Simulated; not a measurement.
**Sn: other elements on the same sites**

The structure type of Sn is kept and its elements are changed: Sn → Zr; Sn → Zn. Wanted are volume, gap and formation energy of each.

Program: an electronic-structure code. Level of theory: DFT PBE, scalar-relativistic, plane waves, PAW. These are calculated values, not measurements.

1 further run of the same task is left out (set aside as unsound or not needed).

**1. Starting point**

The structure is cubic, space group Fd-3m (No. 227). The conventional cell has a = 6.658 Å, b = 6.658 Å, c = 6.658 Å, α = 90.00°, β = 90.00°, γ = 90.00°. Around Sn (site symmetry -43m) lie 4 Sn at 2.88 Å.

Coordinates:

```xyz
2
Lattice="0.0000 3.3291 3.3291 3.3291 0.0000 3.3291 3.3291 3.3291 0.0000" Properties=species:S:1:pos:R:3 pbc="T T T"
Sn    0.0000    0.0000    0.0000
Sn    1.6646    1.6646    1.6646
```

It goes back to an entry of the Materials Project.

This cell was relaxed beforehand with the same method: volume 36.90 Å³/atom, gap on the mesh none (metal).

**2. Sn → Zr: the starting cell**

Zr starts from the relaxed positions of Sn, with all lengths scaled by 1.172, a guess from tabulated radii.

**3. A first look at the start (Zr)**

Contents of input.yaml:

```yaml
crystal:
  lattice:
    - [0.0, 3.9019035256, 3.9019035256]
    - [3.9019035256, 0.0, 3.9019035256]
    - [3.9019035256, 3.9019035256, 0.0]
  atoms:
    - { symbol: Zr, position: [0.0, 0.0, 0.0] }
    - { symbol: Zr, position: [0.25, 0.25, 0.25] }
basis:
  ecutwfc: 420
kpoints:
  mp_grid: { grid: [4, 4, 4] }
hamiltonian:
  xc: pbe
scf:
  occupations: { method: gaussian, width: 0.1 }
output:
  forces: true
  stress: true
  eigenvalues: true
```

Command:

```console
> dft run input.yaml --threads 1 --pin off --max-ram 2560MiB --backend cpu --events-out ev --progress --plain --runs-dir out
```

Log (excerpt; [...] marks lines left out):

```text
[...]
SCF converged after 6 iterations
Free energy (F): -8361.076870 eV
[...]
E sigma→0 (E₀):  -8361.042184 eV
Entropy (-TS):   -0.069371 eV (-34.686 meV/atom)
Fermi energy:    3.349755 eV
[...]
--- Forces (eV/Å), atoms counted from 1 ---
  atom   1  Zr    -0.00000000     0.00000000    -0.00000000
  atom   2  Zr    -0.00000000    -0.00000000    -0.00000000
[...]
--- Stress (GPa, compression-positive) ---
       -6.403140       0.000000       0.000000
        0.000000      -6.403140       0.000000
       -0.000000      -0.000000      -6.403140
  P = ⅓ Tr σ = -6.4031 GPa (-64.031 kbar)
--- Band table (eV; the first three rows and the last of 8) ---
  k-point 0: bands = ["-46.2340", "-46.1883", "-24.2587", "-24.2587", "-24.2587", "-24.1058", "-24.1058", "-24.1058", "0.3009", "3.3122", "3.3122", "3.3122", "3.3683", "3.3683", "4.5429", "4.5429"]
[...]
```

It took 0.89 s on 1 thread of AMD EPYC 7R43 (Zen 3), shared host; peak memory 0.39 GiB.

The probe gives pressure -6.4 GPa, largest force 0.00 eV/Å, gap on this mesh none (metal). The gap decides the next run's mesh: 10×10×10 points.

**4. The relaxation (Zr)**

input.yaml: that of step 3 with these lines changed.

```diff
@@ -11,3 +11,3 @@
 kpoints:
-  mp_grid: { grid: [4, 4, 4] }
+  mp_grid: { grid: [10, 10, 10] }
 hamiltonian:
@@ -20 +20,6 @@
   eigenvalues: true
+relax:
+  adjacent_minimum: "off"
+  f_tol: 0.01
+  max_steps: 60
+  cell: { stress_tol: 0.1 }
```

Command:

```console
> dft run input.yaml --threads 1 --pin off --max-ram 2560MiB --backend cpu --events-out ev --progress --plain --runs-dir out
```

Log:

```text
Warning: RAYON_NUM_THREADS=1 ignored (pool sized by the plan → 1); use --threads N
Engine: dft, x86_64-unknown-linux-gnu
Pseudopotentials: kind: paw
Pseudopotential: Zr, paw, valence charge 12, recommended cutoff 420 eV (normal), Zr.paw
Functional definition: PBE
  parameter kappa = 0.804
  parameter beta = 0.06672455060314922
  exchange = pbe_x(kappa = kappa, mu = beta*pi^2/3)
  correlation = pbe_c(beta = beta)
Crystal: 2 atoms, lattice volume = 118.812 Å³
Basis set: ecut = 420 eV, 2277 PW (Γ), exchange–correlation on 80×80×80 points (8 copies of the dense FFT grid, shifted against one another)
Bands: 16, of which v1, the nominal top of the filled ones, is band 12 counted from 1 (11 counted from 0)
Symmetry: 48 space group operations
Space group: Fd-3m (ITA 227), of the structure as read, at distance tolerance 4.9e-5 Å
k-points: 47 of 1000
Non-local potential: Zr, projectors of the file, l = 0: 3, l = 1: 2, l = 2: 2, l = 3: 2
PAW form: soft (Blöchl's): semilocal exchange-correlation on the pseudo side does not see the compensation charge
PAW one-centre angular grid: Zr, 590 points (default); XC on 64 Gauss nodes
Initial density: superposition of atomic densities (neutral atoms: chi_scale 0, normalization atom), corrected by the library's trained network
Initial wavefunctions: pseudopotential atomic-orbital guess
Functional: x = pbe(κ = 0.804, μ = 0.2195149727645171), c = pbe(β = 0.06672455060314922)
SCF iter   1: F=—  HF=-8361.083922 eV  |F-HF|=—  |Δ(HF+E_count)|=         —  Δρ=7.96e-3  dr2=6.82e-2  ethr=1.77e-3  ⟨swp⟩=4.0  Hψ=3253  notcnv=0
preconditioner: auto → LDOS  [metal: Δε(μ)=0.005 eV  Ē_g=1.218 eV  σ=0.100 eV  W_gap=0.03  n_scr=14 (ndim 8)  ℏωp=9.6 eV  f_vac=0.019  D(μ)=9.87/eV (n_scr^D=112)  β→1.0]
SCF iter   2: F=—  HF=-8361.086639 eV  |F-HF|=—  |Δ(HF+E_count)|=   2.72e-3  Δρ=1.63e-3  dr2=7.59e-3  ethr=2.84e-4  ⟨swp⟩=1.0  Hψ=1128  notcnv=0
SCF iter   3: F=—  HF=-8361.086606 eV  |F-HF|=—  |Δ(HF+E_count)|=   3.28e-5  Δρ=3.71e-4  dr2=9.14e-5  ethr=3.16e-5  ⟨swp⟩=2.0  Hψ=952  notcnv=0
SCF iter   4: F=—  HF=-8361.086671 eV  |F-HF|=—  |Δ(HF+E_count)|=   6.54e-5  Δρ=1.19e-4  dr2=3.01e-5  ethr=3.81e-7  ⟨swp⟩=2.0  Hψ=1335  notcnv=0
SCF iter   5: F=—  HF=-8361.086669 eV  |F-HF|=—  |Δ(HF+E_count)|=   2.20e-6  Δρ=2.40e-5  dr2=5.95e-7  ethr=1.26e-7  ⟨swp⟩=3.0  Hψ=1488  notcnv=0
SCF iter   6: F=-8361.086670 eV  HF=-8361.086670 eV  |F-HF|=3.42e-8  |Δ(HF+E_count)|=   9.63e-7  Δρ=4.65e-6  dr2=2.23e-8  ethr=4.17e-10  ⟨swp⟩=6.3  Hψ=3473  notcnv=0
SCF 1 converged in 6 iterations: F = -8361.086670 eV  dr2 = 2.23e-8
relax step   1: F+E_penalty+E_count = -8361.08667028 eV  Δ(F+E_penalty+E_count) = +0.000e0 eV  max|allowed force component| = 4.626e-18 eV/Å  Δτ_max = 0.0000 Å  P = -6.365 GPa  Ω = 118.812 Å³  (6 SCF iters, dr2 threshold 1.00e-7 eV, accepted)
Crystal: 2 atoms, lattice volume = 102.269 Å³
Basis set: ecut = 420 eV, 1989 PW (Γ), exchange–correlation on 80×80×80 points (8 copies of the dense FFT grid, shifted against one another)
Initial density: handed on by an earlier stage of this run
Initial wavefunctions: those handed on with the density
iter 1 solved again at ethr=8.57e-6 eV; its pass at ethr=3.10e-3 eV (dr2=2.06e-3 eV) is discarded
SCF iter   1: F=—  HF=-8361.731284 eV  |F-HF|=—  |Δ(HF+E_count)|=         —  Δρ=2.43e-3  dr2=2.14e-3  ethr=8.57e-6  ⟨swp⟩=2.0  Hψ=5461  notcnv=0
preconditioner: auto → Kerker (q_TF=auto, 2.143 Å⁻¹)  [metal: Δε(μ)=0.010 eV  Ē_g=1.356 eV  σ=0.100 eV  W_gap=0.05  n_scr=14 (ndim 8)  ℏωp=10.4 eV  f_vac=0.000  D(μ)=9.78/eV (n_scr^D=136)]
SCF iter   2: F=—  HF=-8361.731403 eV  |F-HF|=—  |Δ(HF+E_count)|=   1.19e-4  Δρ=1.35e-3  dr2=9.09e-4  ethr=8.57e-6  ⟨swp⟩=1.0  Hψ=752  notcnv=0
SCF iter   3: F=—  HF=-8361.731466 eV  |F-HF|=—  |Δ(HF+E_count)|=   6.34e-5  Δρ=1.94e-4  dr2=5.79e-5  ethr=3.79e-6  ⟨swp⟩=1.0  Hψ=753  notcnv=0
SCF iter   4: F=—  HF=-8361.731484 eV  |F-HF|=—  |Δ(HF+E_count)|=   1.74e-5  Δρ=7.58e-5  dr2=8.70e-6  ethr=2.41e-7  ⟨swp⟩=1.6  Hψ=865  notcnv=0
SCF iter   5: F=—  HF=-8361.731493 eV  |F-HF|=—  |Δ(HF+E_count)|=   9.06e-6  Δρ=1.77e-5  dr2=3.22e-7  ethr=3.62e-8  ⟨swp⟩=2.0  Hψ=951  notcnv=0
SCF iter   6: F=-8361.731494 eV  HF=-8361.731494 eV  |F-HF|=3.22e-8  |Δ(HF+E_count)|=   8.67e-7  Δρ=3.64e-6  dr2=1.09e-8  ethr=8.33e-10  ⟨swp⟩=4.8  Hψ=3141  notcnv=0
SCF 2 converged in 6 iterations: F = -8361.731494 eV  dr2 = 1.09e-8
relax step   2: F+E_penalty+E_count = -8361.73149354 eV  Δ(F+E_penalty+E_count) = -6.448e-1 eV  max|allowed force component| = 1.041e-17 eV/Å  Δτ_max = 0.0000 Å  P = -6.017 GPa  Ω = 102.269 Å³  energy of the carried Pulay correction = +6.357e-4 eV  (6 SCF iters, dr2 threshold 2.00e-7 eV, accepted)
Crystal: 2 atoms, lattice volume = 87.338 Å³
Basis set: ecut = 420 eV, 1687 PW (Γ), exchange–correlation on 80×80×80 points (8 copies of the dense FFT grid, shifted against one another)
iter 1 solved again at ethr=3.47e-5 eV; its pass at ethr=3.10e-3 eV (dr2=8.32e-3 eV) is discarded
SCF iter   1: F=—  HF=-8362.263853 eV  |F-HF|=—  |Δ(HF+E_count)|=         —  Δρ=4.01e-3  dr2=8.05e-3  ethr=3.47e-5  ⟨swp⟩=2.0  Hψ=5039  notcnv=0
preconditioner: auto → Kerker (q_TF=auto, 2.200 Å⁻¹)  [metal: Δε(μ)=0.000 eV  Ē_g=1.521 eV  σ=0.100 eV  W_gap=0.00  n_scr=14 (ndim 8)  ℏωp=11.2 eV  f_vac=0.000  D(μ)=10.56/eV (n_scr^D=168)]
SCF iter   2: F=—  HF=-8362.263753 eV  |F-HF|=—  |Δ(HF+E_count)|=   1.01e-4  Δρ=2.49e-3  dr2=3.30e-3  ethr=3.35e-5  ⟨swp⟩=1.0  Hψ=752  notcnv=0
SCF iter   3: F=—  HF=-8362.263905 eV  |F-HF|=—  |Δ(HF+E_count)|=   1.53e-4  Δρ=3.51e-4  dr2=1.02e-4  ethr=1.38e-5  ⟨swp⟩=1.0  Hψ=752  notcnv=0
SCF iter   4: F=—  HF=-8362.263996 eV  |F-HF|=—  |Δ(HF+E_count)|=   9.10e-5  Δρ=7.92e-5  dr2=7.23e-6  ethr=4.24e-7  ⟨swp⟩=2.0  Hψ=949  notcnv=0
SCF iter   5: F=—  HF=-8362.264003 eV  |F-HF|=—  |Δ(HF+E_count)|=   6.93e-6  Δρ=2.68e-5  dr2=8.34e-7  ethr=3.01e-8  ⟨swp⟩=2.9  Hψ=1349  notcnv=0
SCF iter   6: F=-8362.264004 eV  HF=-8362.264004 eV  |F-HF|=4.46e-8  |Δ(HF+E_count)|=   9.21e-7  Δρ=7.46e-6  dr2=8.26e-8  ethr=8.33e-10  ⟨swp⟩=5.4  Hψ=2923  notcnv=0
SCF 3 converged in 6 iterations: F = -8362.264004 eV  dr2 = 8.26e-8
relax step   3: F+E_penalty+E_count = -8362.26400422 eV  Δ(F+E_penalty+E_count) = -5.325e-1 eV  max|allowed force component| = 2.891e-17 eV/Å  Δτ_max = 0.0000 Å  P = -5.393 GPa  Ω = 87.338 Å³  energy of the carried Pulay correction = +1.298e-3 eV  (6 SCF iters, dr2 threshold 2.00e-7 eV, accepted)
Crystal: 2 atoms, lattice volume = 73.935 Å³
Basis set: ecut = 420 eV, 1459 PW (Γ), exchange–correlation on 80×80×80 points (8 copies of the dense FFT grid, shifted against one another)
iter 1 solved again at ethr=7.87e-5 eV; its pass at ethr=3.10e-3 eV (dr2=1.89e-2 eV) is discarded
SCF iter   1: F=—  HF=-8362.679667 eV  |F-HF|=—  |Δ(HF+E_count)|=         —  Δρ=5.10e-3  dr2=1.87e-2  ethr=7.87e-5  ⟨swp⟩=1.9  Hψ=5120  notcnv=0
preconditioner: auto → Kerker (q_TF=auto, 2.262 Å⁻¹)  [metal: Δε(μ)=0.005 eV  Ē_g=1.777 eV  σ=0.100 eV  W_gap=0.03  n_scr=14 (ndim 8)  ℏωp=12.2 eV  f_vac=0.000  D(μ)=8.53/eV (n_scr^D=112)]
SCF iter   2: F=—  HF=-8362.677777 eV  |F-HF|=—  |Δ(HF+E_count)|=   1.89e-3  Δρ=3.16e-3  dr2=7.65e-3  ethr=7.80e-5  ⟨swp⟩=1.0  Hψ=752  notcnv=0
SCF iter   3: F=—  HF=-8362.676783 eV  |F-HF|=—  |Δ(HF+E_count)|=   9.94e-4  Δρ=5.41e-4  dr2=2.37e-4  ethr=3.19e-5  ⟨swp⟩=2.1  Hψ=900  notcnv=0
SCF iter   4: F=—  HF=-8362.676915 eV  |F-HF|=—  |Δ(HF+E_count)|=   1.32e-4  Δρ=1.08e-4  dr2=9.30e-6  ethr=9.86e-7  ⟨swp⟩=2.2  Hψ=936  notcnv=0
SCF iter   5: F=—  HF=-8362.676927 eV  |F-HF|=—  |Δ(HF+E_count)|=   1.14e-5  Δρ=3.16e-5  dr2=6.69e-7  ethr=3.87e-8  ⟨swp⟩=2.2  Hψ=1294  notcnv=0
SCF iter   6: F=-8362.676928 eV  HF=-8362.676928 eV  |F-HF|=3.99e-8  |Δ(HF+E_count)|=   1.01e-6  Δρ=6.09e-6  dr2=2.44e-8  ethr=8.33e-10  ⟨swp⟩=5.6  Hψ=3215  notcnv=0
SCF 4 converged in 6 iterations: F = -8362.676928 eV  dr2 = 2.44e-8
relax step   4: F+E_penalty+E_count = -8362.67692770 eV  Δ(F+E_penalty+E_count) = -4.129e-1 eV  max|allowed force component| = 1.665e-16 eV/Å  Δτ_max = 0.0000 Å  P = -4.238 GPa  Ω = 73.935 Å³  energy of the carried Pulay correction = +1.979e-3 eV  (6 SCF iters, dr2 threshold 2.00e-7 eV, accepted)
Crystal: 2 atoms, lattice volume = 61.979 Å³
Basis set: ecut = 420 eV, 1243 PW (Γ), exchange–correlation on 80×80×80 points (8 copies of the dense FFT grid, shifted against one another)
iter 1 solved again at ethr=1.00e-4 eV; its pass at ethr=3.10e-3 eV (dr2=2.40e-2 eV) is discarded
SCF iter   1: F=—  HF=-8362.882492 eV  |F-HF|=—  |Δ(HF+E_count)|=         —  Δρ=6.08e-3  dr2=2.42e-2  ethr=1.00e-4  ⟨swp⟩=1.9  Hψ=5116  notcnv=0
preconditioner: auto → Kerker (q_TF=auto, 2.329 Å⁻¹)  [metal: Δε(μ)=0.007 eV  Ē_g=2.164 eV  σ=0.100 eV  W_gap=0.04  n_scr=14 (ndim 8)  ℏωp=13.3 eV  f_vac=0.000  D(μ)=5.08/eV (n_scr^D=58)]
SCF iter   2: F=—  HF=-8362.879322 eV  |F-HF|=—  |Δ(HF+E_count)|=   3.17e-3  Δρ=3.75e-3  dr2=1.12e-2  ethr=1.00e-4  ⟨swp⟩=1.0  Hψ=752  notcnv=0
SCF iter   3: F=—  HF=-8362.876864 eV  |F-HF|=—  |Δ(HF+E_count)|=   2.46e-3  Δρ=6.99e-4  dr2=3.22e-4  ethr=4.68e-5  ⟨swp⟩=2.2  Hψ=907  notcnv=0
SCF iter   4: F=—  HF=-8362.877000 eV  |F-HF|=—  |Δ(HF+E_count)|=   1.36e-4  Δρ=1.47e-4  dr2=1.35e-5  ethr=1.34e-6  ⟨swp⟩=2.1  Hψ=973  notcnv=0
SCF iter   5: F=—  HF=-8362.877011 eV  |F-HF|=—  |Δ(HF+E_count)|=   1.14e-5  Δρ=3.37e-5  dr2=5.58e-7  ethr=5.64e-8  ⟨swp⟩=2.1  Hψ=1269  notcnv=0
SCF iter   6: F=-8362.877012 eV  HF=-8362.877012 eV  |F-HF|=5.79e-8  |Δ(HF+E_count)|=   7.02e-7  Δρ=8.52e-6  dr2=2.69e-8  ethr=8.33e-10  ⟨swp⟩=5.1  Hψ=3556  notcnv=0
SCF 5 converged in 6 iterations: F = -8362.877012 eV  dr2 = 2.69e-8
relax step   5: F+E_penalty+E_count = -8362.87701192 eV  Δ(F+E_penalty+E_count) = -2.001e-1 eV  max|allowed force component| = 2.220e-16 eV/Å  Δτ_max = 0.0000 Å  P = -0.119 GPa  Ω = 61.979 Å³  energy of the carried Pulay correction = +2.670e-3 eV  (6 SCF iters, dr2 threshold 2.00e-7 eV, accepted)
Crystal: 2 atoms, lattice volume = 61.795 Å³
iter 1 solved again at ethr=4.12e-8 eV; its pass at ethr=3.10e-3 eV (dr2=9.89e-6 eV) is discarded
SCF iter   1: F=—  HF=-8362.877097 eV  |F-HF|=—  |Δ(HF+E_count)|=         —  Δρ=1.10e-4  dr2=9.00e-6  ethr=4.12e-8  ⟨swp⟩=2.2  Hψ=4645  notcnv=0
preconditioner: auto → Kerker (q_TF=auto, 2.330 Å⁻¹)  [metal: Δε(μ)=0.010 eV  Ē_g=2.182 eV  σ=0.100 eV  W_gap=0.06  n_scr=14 (ndim 8)  ℏωp=13.4 eV  f_vac=0.000  D(μ)=4.91/eV (n_scr^D=58)]
SCF iter   2: F=—  HF=-8362.877096 eV  |F-HF|=—  |Δ(HF+E_count)|=   1.33e-6  Δρ=6.75e-5  dr2=4.30e-6  ethr=3.75e-8  ⟨swp⟩=1.0  Hψ=752  notcnv=0
SCF iter   3: F=—  HF=-8362.877095 eV  |F-HF|=—  |Δ(HF+E_count)|=   9.58e-7  Δρ=1.38e-5  dr2=1.45e-7  ethr=1.79e-8  ⟨swp⟩=2.3  Hψ=930  notcnv=0
SCF iter   4: F=-8362.877095 eV  HF=-8362.877095 eV  |F-HF|=5.87e-9  |Δ(HF+E_count)|=   5.08e-8  Δρ=3.48e-6  dr2=7.25e-9  ethr=1.49e-10  ⟨swp⟩=4.0  Hψ=2684  notcnv=0
SCF 6 converged in 4 iterations: F = -8362.877095 eV  dr2 = 7.25e-9
relax step   6: F+E_penalty+E_count = -8362.87709480 eV  Δ(F+E_penalty+E_count) = -8.288e-5 eV  max|allowed force component| = 2.591e-16 eV/Å  Δτ_max = 0.0000 Å  P = -0.004 GPa  Ω = 61.795 Å³  energy of the carried Pulay correction = +2.681e-3 eV  (4 SCF iters, dr2 threshold 3.56e-8 eV, accepted)
Basis set: ecut = 420 eV, 1243 PW (Γ), exchange–correlation on 60×60×60 points (8 copies of the dense FFT grid, shifted against one another)
Initial wavefunctions: pseudopotential atomic-orbital guess (no wavefunctions were taken with the density)
iter 1 solved again at ethr=5.08e-8 eV; its pass at ethr=3.10e-3 eV (dr2=1.22e-5 eV) is discarded
SCF iter   1: F=—  HF=-8362.876259 eV  |F-HF|=—  |Δ(HF+E_count)|=         —  Δρ=1.47e-4  dr2=1.17e-6  ethr=5.08e-8  ⟨swp⟩=3.0  Hψ=5720  notcnv=0
preconditioner: auto → Kerker (q_TF=auto, 2.330 Å⁻¹)  [metal: Δε(μ)=0.010 eV  Ē_g=2.183 eV  σ=0.100 eV  W_gap=0.06  n_scr=14 (ndim 8)  ℏωp=13.4 eV  f_vac=0.000  D(μ)=4.90/eV (n_scr^D=58)]
SCF iter   2: F=—  HF=-8362.876260 eV  |F-HF|=—  |Δ(HF+E_count)|=   1.05e-6  Δρ=7.60e-5  dr2=3.05e-7  ethr=4.88e-9  ⟨swp⟩=2.0  Hψ=1303  notcnv=0
SCF iter   3: F=—  HF=-8362.876261 eV  |F-HF|=—  |Δ(HF+E_count)|=   9.95e-7  Δρ=2.51e-6  dr2=1.85e-9  ethr=1.27e-9  ⟨swp⟩=2.0  Hψ=1303  notcnv=0
SCF iter   4: F=—  HF=-8362.876261 eV  |F-HF|=—  |Δ(HF+E_count)|=  9.11e-10  Δρ=3.74e-7  dr2=9.82e-11  ethr=1.00e-12  ⟨swp⟩=5.0  Hψ=2858  notcnv=0
SCF iter   5: F=-8362.876261 eV  HF=-8362.876261 eV  |F-HF|=5.46e-12  |Δ(HF+E_count)|=  7.09e-11  Δρ=1.18e-7  dr2=1.03e-11  ethr=1.00e-12  ⟨swp⟩=3.9  Hψ=2242  notcnv=0
SCF 7 converged in 5 iterations: F = -8362.876261 eV  dr2 = 1.03e-11
relax step   7: F+E_penalty+E_count = -8362.87626141 eV  Δ(F+E_penalty+E_count) = +8.334e-4 eV  max|allowed force component| = 2.405e-16 eV/Å  Δτ_max = 0.0000 Å  P = -0.012 GPa  Ω = 61.795 Å³  stress off target by 1.21e-2 GPa  SCF on the basis re-selected at this cell (its energy is not comparable with the rows above)  (5 SCF iters)
basis re-selected at this cell: Δ(F+E_penalty+E_count) = +8.334e-4 eV, ΔP = -0.008 GPa vs the last step (what re-selecting the basis moved, of the pressure what is left beyond the Pulay correction that the steps carried, after the strain that the cell walked since its last selection, with what the two solves' SCF thresholds leave and, on support functions, any second-order correction that the steps lacked; it is no measure of the basis error at this ecutwfc). The dense FFT grid was sized anew with the basis: this SCF ran on 30×30×30 points, the steps before it on 40×40×40, so part of this shift can come from that change (see relax.cell in the input reference). This SCF's stress stands 1.21e-2 GPa from its target on what of the cell is left free (relax.cell.stress_tol is 1.00e-1 GPa) and its largest allowed force component is 2.41e-16 eV/Å (relax.f_tol is 1.00e-2 eV/Å): within both
SCF converged after 5 iterations
Free energy (F): -8362.876261 eV
Harris-Foulkes:  -8362.876261 eV  (|F-HF|=5.46e-12)
Internal energy: -8362.851742 eV  (E = F + TS)
E sigma→0 (E₀):  -8362.864001 eV
Entropy (-TS):   -0.024520 eV (-12.260 meV/atom)
Fermi energy:    9.381223 eV
--- Per-component energies (eV) ---
  E_band       = -299.243181
  E_kinetic    = 666.307601
  E_local      = -1781.486193  (includes V_loc(G=0)·N_el)
  E_nonlocal   = 167.752243
  E_hartree    = 594.802926
  E_xc         = -320.293066
  E_vxc        = -378.039700  (∫ρ·V_xc dr)
  E_paw        = -5910.122073  (= ΣΔE_a)
  E_vpaw       = -163.383019  (= ΣTr[D̂ρ^β])
  E_aug_tail   = 0.000052  (compensation charges beyond the density's cutoff)
  E_ewald      = -1779.813232
  E_smearing   = -0.024520  (= −TS)
  E_closure    = 0.000000  (closes the sum)
  Σ components = -8362.876261   (vs F -8362.876261, Δ=0.00e0)
--- Forces (eV/Å), atoms counted from 1 ---
  atom   1  Zr     0.00000000     0.00000000     0.00000000
  atom   2  Zr    -0.00000000    -0.00000000    -0.00000000
  max |Σ_I F_I| component: 5.55e-17 eV/Å
--- Stress (GPa, compression-positive) ---
       -0.012128      -0.000000      -0.000000
       -0.000000      -0.012128      -0.000000
       -0.000000      -0.000000      -0.012128
  P = ⅓ Tr σ = -0.0121 GPa (-0.121 kbar)
--- Band table (eV; the first three rows and the last of 47) ---
  k-point 0: bands = ["-39.5058", "-38.9370", "-17.8547", "-17.8547", "-17.8547", "-16.8705", "-16.8705", "-16.8705", "5.3226", "8.5586", "8.5586", "9.3784", "9.3784", "9.3784", "11.4890", "11.4890"]
  k-point 1: bands = ["-39.4958", "-38.9478", "-17.8671", "-17.8671", "-17.8544", "-16.8712", "-16.8569", "-16.8569", "5.4738", "8.4768", "8.4768", "9.3638", "9.5329", "9.5329", "11.2139", "11.4609"]
  k-point 2: bands = ["-39.4674", "-38.9780", "-17.8981", "-17.8981", "-17.8544", "-16.8720", "-16.8228", "-16.8228", "5.9029", "8.3847", "8.3847", "9.3463", "9.7456", "9.7456", "10.5575", "11.4846"]
  k-point 46: bands = ["-39.2263", "-39.2263", "-18.0938", "-18.0938", "-17.3638", "-17.3638", "-16.6150", "-16.6150", "7.5765", "7.5765", "9.3423", "9.3423", "10.1032", "10.1032", "10.6033", "10.6033"]
--- Relaxed structure (6 steps of the walk, 6 accepted, 1 SCFs on fresh bases) ---
  F+E_penalty+E_count = -8362.87626141 eV   max|allowed force component| = 2.405e-16 eV/Å   (the final SCF, on the basis selected at the relaxed cell)
  cell:  # Å, volume = 61.7948 Å³
    - [4.0603701934134143e-35, 3.1379105468987247, 3.1379105468987247]
    - [3.1379105468987247, 4.464819787777763e-33, 3.1379105468987247]
    - [3.1379105468987247, 3.1379105468987247, 2.7013433293148026e-33]
  atoms:
    - { symbol: Zr, position: [-1.227541279974118e-34, -1.361221168055069e-34, 1.8548084471231961e-34] }
    - { symbol: Zr, position: [0.25, 0.25, 0.25] }
```

Run time: 21 s. Hardware: 1 thread of AMD EPYC 7R43 (Zen 3), shared host; peak memory 0.48 GiB.

The steps of the relaxation:

```
step  E - E(step 1) (eV/cell)  largest force component (eV/Å)  pressure (GPa)  volume (Å³)
   1                   0.0000                          0.0000           -6.37       118.81
   2                  -0.6448                          0.0000           -6.02       102.27
   3                  -1.1773                          0.0000           -5.39        87.34
   4                  -1.5903                          0.0000           -4.24        73.94
   5                  -1.7903                          0.0000           -0.12        61.98
   6                  -1.7904                          0.0000            0.00        61.79
   7                  -1.7896                          0.0000           -0.01        61.79
```

Step 1 is the start. Step 7 repeats the geometry before it on a plane-wave basis chosen anew for that cell, so its energy need not be comparable with the rows above.

Lengths and angles in the start's conventional setting:

|  | before | after | change |
| --- | --- | --- | --- |
| a (Å) | 7.804 | 6.276 | -19.6 % |
| b (Å) | 7.804 | 6.276 | -19.6 % |
| c (Å) | 7.804 | 6.276 | -19.6 % |
| volume (Å³/atom) | 59.41 | 30.90 | -48.0 % |
| shortest distance (Å) | 3.379 | 2.718 | -19.6 % |
| space group (0.01 Å) | Fd-3m | Fd-3m | same |

The run keeps the 48 symmetry operations of the start, so it could not have lowered the symmetry.

[end of part 1 of 3]
